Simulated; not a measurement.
# C with one C vacancy: a line through a two-coordinate scan, part 2 of 2

One line of a two-coordinate grid on C with one C vacancy (15 atoms in the cell): shift of C13 across the path, along a normal is varied, at path of C13 from its site (0) to the vacancy (1), 1.542 Å = 0.375.

DFT PBE, scalar-relativistic, plane waves, PAW. Earlier steps stand in the parts before.

### Step 7. Point (0.375, 0.250 Å)

A COD entry behind a cell of this session may itself be a prediction, so a difference from it is no test against experiment.

input.yaml

```yaml
crystal:
  lattice:
    - [-1.2557909805, -2.1750937819, -4.180323699]
    - [-1.2557909805, -2.1750937819, 4.180323699]
    - [-2.5115819609, 4.3501875638, 0.0]
  atoms:
    - { symbol: C, position: [0.3019679266, 0.36469874, 0.6666666667] }
    - { symbol: C, position: [0.8019679266, 0.86469874, 0.1666666667] }
    - { symbol: C, position: [0.8019679266, 0.86469874, 0.6666666667] }
    - { symbol: C, position: [0.88530126, 0.4480320734, 0.8333333333] }
    - { symbol: C, position: [0.88530126, 0.4480320734, 0.3333333333] }
    - { symbol: C, position: [0.38530126, 0.9480320734, 0.8333333333] }
    - { symbol: C, position: [0.38530126, 0.9480320734, 0.3333333333] }
    - { symbol: C, position: [0.11469874, 0.5519679266, 0.1666666667] }
    - { symbol: C, position: [0.11469874, 0.5519679266, 0.6666666667] }
    - { symbol: C, position: [0.61469874, 0.0519679266, 0.1666666667] }
    - { symbol: C, position: [0.61469874, 0.0519679266, 0.6666666667] }
    - { symbol: C, position: [0.6980320734, 0.63530126, 0.8333333333] }
    - { symbol: C, position: [0.5538593711, 0.5096310413, 0.2229910797] }
    - { symbol: C, position: [0.1980320734, 0.13530126, 0.8333333333] }
    - { symbol: C, position: [0.1980320734, 0.13530126, 0.3333333333] }
basis:
  ecutwfc: 420
kpoints:
  mp_grid: { grid: [6, 6, 6] }
hamiltonian:
  xc: pbe
  pseudopotentials: { kind: paw, paw: { folder: soft_1 } }
scf:
  occupations: { method: gaussian, width: 0.05 }
output:
  forces: true
  stress: true
  eigenvalues: true
  write_density: true
  write_potential: true
  elf: true
  volumetric_format: npy
```

Launch:

```sh
dft run input.yaml --threads 4 --pin off --max-ram 8192MiB --backend cpu --events-out ev --progress --plain --runs-dir out
```

Standard output (excerpt; [...] marks lines left out):

```text
Warning: RAYON_NUM_THREADS=4 ignored (pool sized by the plan → 4); use --threads N
[...]
Pseudopotentials: kind: paw
Pseudopotential: C, paw, valence charge 4, recommended cutoff 420 eV (normal), <dir>
Functional definition: PBE
[...]
Crystal: 15 atoms, lattice volume = 91.347 Å³
Basis set: ecut = 420 eV, 1787 PW (Γ), exchange–correlation on 72×72×72 points (8 copies of the dense FFT grid, shifted against one another)
Bands: 45, of which v1, the nominal top of the filled ones, is band 30 counted from 1 (29 counted from 0)
Symmetry: 1 space group operations
Space group: P1 (ITA 1), of the structure as read, at distance tolerance 4.5e-5 Å
k-points: 112 of 216 (time reversal used)
[...]
SCF iter   1: F=—  HF=-3756.030361 eV  |F-HF|=—  |Δ(HF+E_count)|=         —  Δρ=1.23e-1  dr2=1.09e1  ethr=3.10e-3  ⟨swp⟩=5.7  Hψ=20426  notcnv=0  defer=466
[...]
SCF iter   9: F=-3752.492094 eV  HF=-3752.492094 eV  |F-HF|=9.90e-9  |Δ(HF+E_count)|=   6.11e-8  Δρ=6.27e-6  dr2=4.55e-8  ethr=1.67e-10  ⟨swp⟩=17.5  Hψ=40406  notcnv=0
[...]
SCF converged after 9 iterations
Free energy (F): -3752.492094 eV
[...]
E sigma→0 (E₀):  -3752.491155 eV
Entropy (-TS):   -0.001879 eV (-0.125 meV/atom)
Fermi energy:    12.404478 eV
[...]
--- Forces (eV/Å), atoms counted from 1 ---
  atom   1  C      0.23384938    -0.90068383     0.14320045
  atom   2  C      2.02145092    -1.12889711     1.40686475
  atom   3  C     -1.73027242     1.80847106     1.40221633
  atom   4  C     -0.28649344     0.08419121    -1.19366550
  atom   5  C      2.67317114    -0.22637788    -1.50346720
  atom   6  C      0.22036684     0.12322045     0.01160711
  atom   7  C      0.36064197    -0.16229855    -0.08390511
  atom   8  C     -1.04351657     0.36226435     3.68293851
[...]
--- Stress (GPa, compression-positive) ---
      -25.302074     -15.499380     -13.352290
      -15.499380      -4.636685      -4.854868
      -13.352290      -4.854865       0.033748
  P = ⅓ Tr σ = -9.9683 GPa (-99.683 kbar)
--- Band table (eV; the first three rows and the last of 112) ---
[...]
```

It took 8.1 s on 4 threads of Intel Xeon 6975P-C (Granite Rapids), shared host; peak memory 0.67 GiB.

### Step 8. Grid point (0.375, 0.375 Å)

Edit input.yaml of step 7 so:

```diff
@@ -18,3 +18,3 @@
     - { symbol: C, position: [0.6980320734, 0.63530126, 0.8333333333] }
-    - { symbol: C, position: [0.5538593711, 0.5096310413, 0.2229910797] }
+    - { symbol: C, position: [0.5560350474, 0.4975339045, 0.1990699529] }
     - { symbol: C, position: [0.1980320734, 0.13530126, 0.8333333333] }
```

Launch:

```sh
dft run input.yaml --threads 4 --pin off --max-ram 8192MiB --backend cpu --events-out ev --progress --plain --runs-dir out
```

Standard output (excerpt; [...] marks lines left out):

```text
[...]
SCF converged after 9 iterations
Free energy (F): -3752.151833 eV
[...]
E sigma→0 (E₀):  -3752.150900 eV
Entropy (-TS):   -0.001866 eV (-0.124 meV/atom)
Fermi energy:    12.423001 eV
[...]
--- Forces (eV/Å), atoms counted from 1 ---
  atom   1  C      0.60776219    -1.19360152     0.15189954
  atom   2  C      2.13262560    -1.09546700     1.25772097
  atom   3  C     -2.34009355     1.81919159     1.43114393
  atom   4  C     -0.30179454     0.08928910    -1.18880689
  atom   5  C      3.00650413    -0.46458313    -1.40787958
  atom   6  C      0.44175592     0.11447560    -0.21183595
  atom   7  C      0.39836697    -0.18732310    -0.21504124
  atom   8  C     -0.88072090     0.48662111     3.61808329
[...]
--- Stress (GPa, compression-positive) ---
      -24.575279     -16.371464     -13.258721
      -16.371464      -1.615549      -3.287179
      -13.258722      -3.287175       0.355056
  P = ⅓ Tr σ = -8.6119 GPa (-86.119 kbar)
--- Band table (eV; the first three rows and the last of 112) ---
[...]
```

It took 8.3 s on 4 threads of Intel Xeon 6975P-C (Granite Rapids), shared host; peak memory 0.68 GiB.

### Step 9. Point (0.375, 0.500 Å)

Edit input.yaml of step 8 so:

```diff
@@ -18,3 +18,3 @@
     - { symbol: C, position: [0.6980320734, 0.63530126, 0.8333333333] }
-    - { symbol: C, position: [0.5560350474, 0.4975339045, 0.1990699529] }
+    - { symbol: C, position: [0.5582107238, 0.4854367676, 0.175148826] }
     - { symbol: C, position: [0.1980320734, 0.13530126, 0.8333333333] }
@@ -34,5 +34 @@
   eigenvalues: true
-  write_density: true
-  write_potential: true
-  elf: true
-  volumetric_format: npy
```

Launch:

```sh
dft run input.yaml --threads 4 --pin off --max-ram 8192MiB --backend cpu --events-out ev --progress --plain --runs-dir out
```

Standard output (excerpt; [...] marks lines left out):

```text
Warning: RAYON_NUM_THREADS=4 ignored (pool sized by the plan → 4); use --threads N
[...]
[... 3 set-up lines as earlier in the session ...]
[...]
Crystal: 15 atoms, lattice volume = 91.347 Å³
Basis set: ecut = 420 eV, 1787 PW (Γ), exchange–correlation on 72×72×72 points (8 copies of the dense FFT grid, shifted against one another)
Bands: 45, of which v1, the nominal top of the filled ones, is band 30 counted from 1 (29 counted from 0)
[... 2 set-up lines as earlier in the session ...]
k-points: 112 of 216 (time reversal used)
[...]
SCF iter   1: F=—  HF=-3755.196617 eV  |F-HF|=—  |Δ(HF+E_count)|=         —  Δρ=1.24e-1  dr2=1.09e1  ethr=3.10e-3  ⟨swp⟩=5.8  Hψ=20402  notcnv=0  defer=489
[...]
SCF iter   8: F=-3751.648492 eV  HF=-3751.648492 eV  |F-HF|=1.34e-8  |Δ(HF+E_count)|=   1.36e-7  Δρ=6.16e-6  dr2=4.90e-8  ethr=1.67e-10  ⟨swp⟩=14.1  Hψ=30138  notcnv=0
[...]
SCF converged after 8 iterations
Free energy (F): -3751.648492 eV
[...]
E sigma→0 (E₀):  -3751.647491 eV
Entropy (-TS):   -0.002003 eV (-0.134 meV/atom)
Fermi energy:    12.491785 eV
[...]
--- Forces (eV/Å), atoms counted from 1 ---
  atom   1  C      1.00250942    -1.48862741     0.20150141
  atom   2  C      2.19751408    -1.03864612     1.14092558
  atom   3  C     -2.82727023     1.79647396     1.46782929
  atom   4  C     -0.30110262     0.06145023    -1.18384598
  atom   5  C      3.31685425    -0.69148724    -1.36312148
  atom   6  C      0.68431513     0.10908903    -0.45280358
  atom   7  C      0.43686002    -0.20475495    -0.30893117
  atom   8  C     -0.75772456     0.57588361     3.48345410
[...]
--- Stress (GPa, compression-positive) ---
      -22.869473     -17.329733     -13.133257
      -17.329733       1.391260      -2.132705
      -13.133257      -2.132702       0.911845
  P = ⅓ Tr σ = -6.8555 GPa (-68.555 kbar)
--- Band table (eV; the first three rows and the last of 112) ---
[...]
```

Run time: 5.4 s. Hardware: 4 threads of Intel Xeon 6975P-C (Granite Rapids), shared host; peak memory 0.64 GiB.

### Step 10. What came out

The summary covers parts 1 to 2.

| shift of C13 across the path, along a normal (Å) | step | energy (eV) | slope (eV per Å) | pressure (GPa) | largest force on an atom (eV/Å) |
| --- | --- | --- | --- | --- | --- |
| −0.500 | – | 1.68 | −7.7 | −4.6 | 7.74 |
| −0.375 | 3 | 0.87 | −5.2 | −7.6 | 5.49 |
| −0.250 | 4 | 0.35 | −3.1 | −9.6 | 4.59 |
| −0.125 | 5 | 0.08 | −1.4 | −10.8 | 4.33 |
| 0.000 | 6 | 0.00 | 0.0 | −11.2 | 4.05 |
| 0.125 | – | 0.07 | 1.1 | −10.9 | 4.14 |
| 0.250 | 7 | 0.27 | 2.1 | −10.0 | 4.12 |
| 0.375 | 8 | 0.61 | 3.3 | −8.6 | 4.63 |
| 0.500 | 9 | 1.11 | 4.7 | −6.9 | 5.66 |

Energies count from the lowest point of the line. Rows without a step come from runs not printed here or follow by symmetry. Slopes come from the forces (and the stress, where the cell changes), not from differences of energies.

**Reading.** The lowest point of the line is at 0.000 Å. Energies and slopes round the minimum, fitted together, put the minimum at 0.0031 Å, with a curvature of about 9.4 eV per Å². The well is lopsided: two grid steps out, the energy rises by 0.35 eV towards smaller values and 0.27 eV towards larger ones. The highest point computed, at −0.500 Å, lies 1.68 eV above the lowest. This is one cut through a surface in two coordinates; the map's lowest point lies off it.
